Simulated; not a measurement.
# CdS (Fm-3m): convergence test of the k-point mesh, by script

Aim: a convergence test of the k-point mesh, for CdS (Fm-3m), run from a script.

All numbers are computed with an electronic-structure code, driven from Python. Level of theory: DFT PBEsol, plane waves, PAW.

### Step 1. Starting point

The structure is cubic, space group Fm-3m (No. 225). The conventional cell has a = 5.506 Å, b = 5.506 Å, c = 5.506 Å, α = 90.00°, β = 90.00°, γ = 90.00°. Cd (site symmetry m-3m) is surrounded by 6 S at 2.75 Å. S (site symmetry m-3m) has 6 Cd at 2.75 Å as nearest neighbours.

The script holds or builds the structure itself.

### Step 2. Script

Contents of run_kconv.py:

```python
"""Convergence of CdS with the k-point mesh."""

import dft
import numpy as np

vectors = np.array([
    [0.0, 2.753244, 2.753244],
    [2.753244, 0.0, 2.753244],
    [2.753244, 2.753244, 0.0],
])
xtal = (
    dft.Lattice.of(vectors)
    .atom("Cd", (0.0, 0.0, 0.0))
    .atom("S", (0.5, 0.5, 0.5))
)

model = xtal.calculation()
model = model.functional("pbesol").occupations(dft.OccupationsMethod.FIXED)

rows = []
for value in [(2, 2, 2), (4, 4, 4), (6, 6, 6), (8, 8, 8), (10, 10, 10)]:
    report = model.kpoints(*value).run().report
    rows.append((value, report["free_energy_ev"] / len(report["lattice"]["sites"]), report["n_iterations"], report["n_kpoints"]))

print("        mesh   F/atom (eV)    iterations      k-points")
for row in rows:
    print(f"{str(row[0]):>12s}  {row[1]:12.5f}  {row[2]:12d}  {row[3]:12d}")

# the last row is the reference
for row in rows[:-1]:
    shift = 1000 * (row[1] - rows[-1][1])
    print(f"{row[0]}: {shift:+.2f} meV/atom" + ("  (within 2 meV)" if abs(shift) < 2 else ""))
```

### Step 3. Running it

Run with:

```bash
$ python run_kconv.py
```

Log:

```text
DeckWarning: basis.ecutwfc = 420 eV, auto-derived from the records' recommended cutoffs: set by Cd (normal level)
RunWarning: iter 2: σ=0 fill of 13 bands saw a band overlap (occupied 9.7952 eV > unoccupied 9.3450 eV) — on an unconverged iterate often a transient of an unconverged empty band; one that stands at the close is told there (band_overlap_at_count); if the run [...]
RunWarning: the bands overlap at the fill by count (13 filled at each k-point of a channel): the highest filled level, 9.773133 eV at k-index 1, stands 0.4040 eV over the lowest empty one, 9.369163 eV at k-index 2, so that a fill of the lowest levels lies [...]
        mesh   F/atom (eV)    iterations      k-points
   (2, 2, 2)   -4534.07177             7             3
   (4, 4, 4)   -4534.96954             6             8
   (6, 6, 6)   -4535.00777             6            16
   (8, 8, 8)   -4535.01120             6            29
(10, 10, 10)   -4535.01165             6            47
(2, 2, 2): +939.87 meV/atom
(4, 4, 4): +42.10 meV/atom
(6, 6, 6): +3.88 meV/atom
(8, 8, 8): +0.44 meV/atom  (within 2 meV)
```

(Warnings from the package without file and line, shortened.)

It took 4.9 s on 1 thread of Arm Neoverse V1, shared host; peak memory 0.37 GiB.

### Step 4. What each run gave

The 5 runs, in the order started:

```csv
run,k mesh,energy from run 5 (meV/atom),gap on the mesh (eV),SCF cycles,CPU time (s)
1,"[2, 2, 2]",939.87,-,7,0.45
2,"[4, 4, 4]",42.10,0.09,6,0.34
3,"[6, 6, 6]",3.88,0.13,6,0.58
4,"[8, 8, 8]",0.44,0.14,6,0.87
5,"[10, 10, 10]",0.00,0.13,6,1.4
```

### Step 5. Outcome

```
                              quantity           value
                         runs compared               5
       last run but one, from the last  +0.44 meV/atom
within 5 meV/atom of the last run from       [6, 6, 6]
```

**Reading.** From 8×8×8 on it stays within 2 meV an atom of the value at 10×10×10; the first row (2×2×2) is off by 939.9 meV and the last but one by 0.44 meV. Reading the output:
- This cell is a computed structure, which may not be the phase found in nature.
- Shifts are counted from the finest mesh, which is itself no proven limit.
